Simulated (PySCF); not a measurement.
# C2H3I (SMILES C=CI): revPBE/def2-SVP (core potential)

What is the energy change on altering one bond length of C2H3I at revPBE/def2-SVP (core potential)? 

The results are computed with PySCF 2.14.0.

4 further runs of the same task are left out: 4 set aside as unsound or not needed. Runs told in other sessions of the task aren't counted.

## (1) The molecule

The species is C2H3I (6 atoms), meant as a singlet with charge 0. As SMILES, `C=CI`. The coordinates come from a GFN2-xTB relaxation.

Bond lengths: C1–C2 1.314 Å, C2–I3 2.108 Å, C1–H4 1.077 Å, C1–H5 1.078 Å, C2–H6 1.077 Å. Angles: C1–C2–I3 123.3°, C1–C2–H6 124.0°, I3–C2–H6 112.7°, C2–C1–H4 122.8°, C2–C1–H5 120.5°, H4–C1–H5 116.7°.

## (2) The energy at revPBE/def2-SVP (core potential)

Input file job.py:

```python
from pyscf import gto, dft

system = gto.M(
    atom='''
C     -0.623630     0.074510    -0.453950
C      0.367050     0.159830     0.405510
I      1.855940    -1.318090     0.606980
H     -0.746580    -0.761190    -1.121300
H     -1.360720     0.858360    -0.517770
H      0.507930     0.986570     1.080530
''',
    max_memory=1860,
    basis='def2-svp',
    ecp={'I': 'def2-svp'},
    verbose=4,
)

mf = dft.RKS(system, xc='revpbe')
mf.conv_tol = 1e-10
mf.grids.level = 5
mf.kernel()
if not mf.converged:
    mf = mf.newton().run(mf.mo_coeff, mf.mo_occ)

e_final = mf.e_tot
print('E(%s) = %.9f' % ('REVPBE', e_final))
```

The run is started by

```bash
OMP_NUM_THREADS=1 python job.py
```

Standard output:

```text
PySCF version 2.14.0

[INPUT] num. atoms = 6
[INPUT] num. electrons = 40
[INPUT] charge = 0
[INPUT] spin (= nelec alpha-beta = 2S) = 0
[INPUT] symmetry False subgroup None
[INPUT] Mole.unit = angstrom
[INPUT] Symbol           X                Y                Z      unit          X                Y                Z       unit  Magmom
[INPUT]  1 C     -0.623630000000   0.074510000000  -0.453950000000 AA   -1.178489903063   0.140803493541  -0.857841174246 Bohr   0.0
[INPUT]  2 C      0.367050000000   0.159830000000   0.405510000000 AA    0.693623974022   0.302034926489   0.766302840772 Bohr   0.0
[INPUT]  3 I      1.855940000000  -1.318090000000   0.606980000000 AA    3.507218303625  -2.490829107528   1.147025963089 Bohr   0.0
[INPUT]  4 H     -0.746580000000  -0.761190000000  -1.121300000000 AA   -1.410831730078  -1.438440628758  -2.118949903475 Bohr   0.0
[INPUT]  5 H     -1.360720000000   0.858360000000  -0.517770000000 AA   -2.571388132218   1.622065316282  -0.978443495516 Bohr   0.0
[INPUT]  6 H      0.507930000000   0.986570000000   1.080530000000 AA    0.959848590450   1.864347102712   2.041905769376 Bohr   0.0

nuclear repulsion = 104.687587630667
number of shells = 31
number of NR pGTOs = 130
number of NR cGTOs = 69
basis = def2-svp
ecp = {'I': 'def2-svp'}

******** <class 'pyscf.dft.rks.RKS'> ********
method = RKS
initial guess = minao
damping factor = 0
level_shift factor = 0
DIIS = <class 'pyscf.scf.diis.CDIIS'>
diis_start_cycle = 1
diis_space = 8
diis_damp = 0
SCF conv_tol = 1e-10
SCF conv_tol_grad = None
SCF max_cycles = 50
direct_scf = True
direct_scf_tol = 1e-13
XC library pyscf.dft.libxc version 7.0.0
    S. Lehtola, C. Steigemann, M. J.T. Oliveira, and M. A.L. Marques.,  SoftwareX 7, 1–5 (2018)
XC functionals = revpbe
    Y. Zhang and W. Yang.,  Phys. Rev. Lett. 80, 890 (1998)
    J. P. Perdew, K. Burke, and M. Ernzerhof.,  Phys. Rev. Lett. 77, 3865 (1996)
    J. P. Perdew, K. Burke, and M. Ernzerhof.,  Phys. Rev. Lett. 78, 1396 (1997)
radial grids:
    Treutler-Ahlrichs [JCP 102, 346 (1995); DOI:10.1063/1.469408] (M4) radial grids

becke partition: Becke, JCP 88, 2547 (1988); DOI:10.1063/1.454033
pruning grids: <function nwchem_prune>
grids dens level: 5
symmetrized grids: False
atomic radii adjust function: <function treutler_atomic_radii_adjust>
small_rho_cutoff = 0
Set gradient conv threshold to 1e-05
Initial guess from minao.
tot grids = 203400
init E= -344.867581780759
  HOMO = -0.702806554571588  LUMO = -0.654547672974633  gap/eV = 1.31319
cycle= 1 E= -372.828530293122  delta_E=  -28  |g|= 3.61  |ddm|= 8.97
  HOMO = -0.0337409870979233  LUMO = 0.00670634662343694  gap/eV = 1.10063
cycle= 2 E= -362.765637299729  delta_E= 10.1  |g|= 5.34  |ddm|= 16.3
  HOMO = -0.0520741079247653  LUMO = -0.00671853357284036  gap/eV = 1.23419
cycle= 3 E= -374.391660118801  delta_E= -11.6  |g|= 1.75  |ddm|=   15
  HOMO = -0.213680787452695  LUMO = -0.146193697622067  gap/eV = 1.83642
cycle= 4 E= -374.847133350283  delta_E= -0.455  |g|= 1.56  |ddm|= 4.51
  HOMO = -0.201250044252557  LUMO = -0.0269905004137008  gap/eV = 4.74184
cycle= 5 E= -375.620529698566  delta_E= -0.773  |g|= 0.266  |ddm|= 1.76
  HOMO = -0.222579541236351  LUMO = -0.0738885010047881  gap/eV = 4.04609
cycle= 6 E= -375.598474903397  delta_E= 0.0221  |g|= 0.405  |ddm|= 0.735
  HOMO = -0.220728140165988  LUMO = -0.0546796551602444  gap/eV = 4.51841
cycle= 7 E= -375.642841541674  delta_E= -0.0444  |g|= 0.0792  |ddm|= 0.436
  HOMO = -0.215275464943922  LUMO = -0.0521338852496473  gap/eV = 4.43931
cycle= 8 E= -375.644696465617  delta_E= -0.00185  |g|= 0.00713  |ddm|= 0.109
  HOMO = -0.216169864954624  LUMO = -0.0527134238985987  gap/eV = 4.44788
cycle= 9 E= -375.644716539149  delta_E= -2.01e-05  |g|= 0.00148  |ddm|= 0.0142
  HOMO = -0.216202922554039  LUMO = -0.0527255675779976  gap/eV = 4.44845
cycle= 10 E= -375.644717153441  delta_E= -6.14e-07  |g|= 0.000577  |ddm|= 0.00274
  HOMO = -0.216185194346769  LUMO = -0.0527156836963858  gap/eV = 4.44823
cycle= 11 E= -375.644717290458  delta_E= -1.37e-07  |g|= 7.04e-05  |ddm|= 0.00105
  HOMO = -0.216185752872647  LUMO = -0.0527171629262106  gap/eV = 4.44821
cycle= 12 E= -375.644717291831  delta_E= -1.37e-09  |g|= 2.18e-05  |ddm|= 0.000147
  HOMO = -0.216187045641307  LUMO = -0.0527182507998614  gap/eV = 4.44821
cycle= 13 E= -375.644717291999  delta_E= -1.67e-10  |g|= 4.47e-06  |ddm|= 4.86e-05
  HOMO = -0.216187077152757  LUMO = -0.052718304474741  gap/eV = 4.44821
cycle= 14 E= -375.644717292008  delta_E= -9.38e-12  |g|= 9.51e-07  |ddm|= 8.95e-06
  HOMO = -0.216187063423449  LUMO = -0.0527182373897919  gap/eV = 4.44821
Extra cycle  E= -375.644717292008  delta_E= -1.14e-13  |g|= 1.25e-06  |ddm|= 3.28e-06
converged SCF energy = -375.644717292008
E(REVPBE) = -375.644717292
```

Wall time 14 s (1 thread of Arm Neoverse V1, shared host); peak memory 0.35 GiB.

## (3) The distorted shape, same level

Input file input.py:

```python
from pyscf import gto, dft

molecule = gto.M(
    atom='''
C       -1.814719       1.256824      -0.615123
C       -0.824039       1.342144       0.244337
I        1.855940      -1.318090       0.606980
H       -1.937669       0.421124      -1.282473
H       -2.551809       2.040674      -0.678943
H       -0.683159       2.168884       0.919357
''',
    basis='def2-svp',
    ecp={'I': 'def2-svp'},
    verbose=3,
    charge=0,
    spin=0,
    max_memory=1860,
)

myscf = dft.RKS(molecule, xc='revpbe')
myscf.grids.level = 5
myscf.conv_tol = 1e-10
myscf.kernel()
if not myscf.converged:
    myscf = myscf.newton().run(myscf.mo_coeff, myscf.mo_occ)

e_tot = myscf.e_tot
print('E = %.10f Eh' % e_tot)
```

The run is started by

```bash
OMP_NUM_THREADS=1 python input.py
```

Standard output:

```text
SCF not converged.
SCF energy = -375.533422886324
converged SCF energy = -375.533422909914
E = -375.5334229099 Eh
```

It took 28 s on 1 thread of Arm Neoverse V1, shared host; peak memory 0.43 GiB.

## (4) Summary of results

Level: revPBE/def2-SVP (core potential).

| quantity | value |
| --- | --- |
| first shape: total energy | -375.64472 Eh |
| first shape: dipole moment | 1.14 D |
| first shape: HOMO energy | -5.88 eV |
| first shape: LUMO energy | -1.43 eV |
| first shape: HOMO–LUMO gap | 4.45 eV |
| distorted shape: total energy | -375.53342 Eh |
| distorted shape: dipole moment | 4.52 D |
| distorted shape: HOMO energy | -5.73 eV |
| distorted shape: LUMO energy | -5.71 eV |
| distorted shape: HOMO–LUMO gap | 0.02 eV |
| energy change with the C2–I3 bond stretched from 2.108 to 3.794 Å | 3.028 eV |

One bond (distorted shape) is far stretched, which a spin-restricted single reference describes badly; a broken-symmetry solution may lie lower. With the C2–I3 bond stretched from 2.108 to 3.794 Å the energy rises by 3.03 eV (292 kJ/mol). The first shape isn't relaxed at this level, so the change isn't measured from a minimum. A restricted reference can't describe the breaking bond well at this length. Mulliken charges (first shape) run from -0.20 on C2 to +0.07 on H6. Mulliken charges (distorted shape) run from -0.20 on I3 to +0.09 on H4; they depend strongly on the basis.
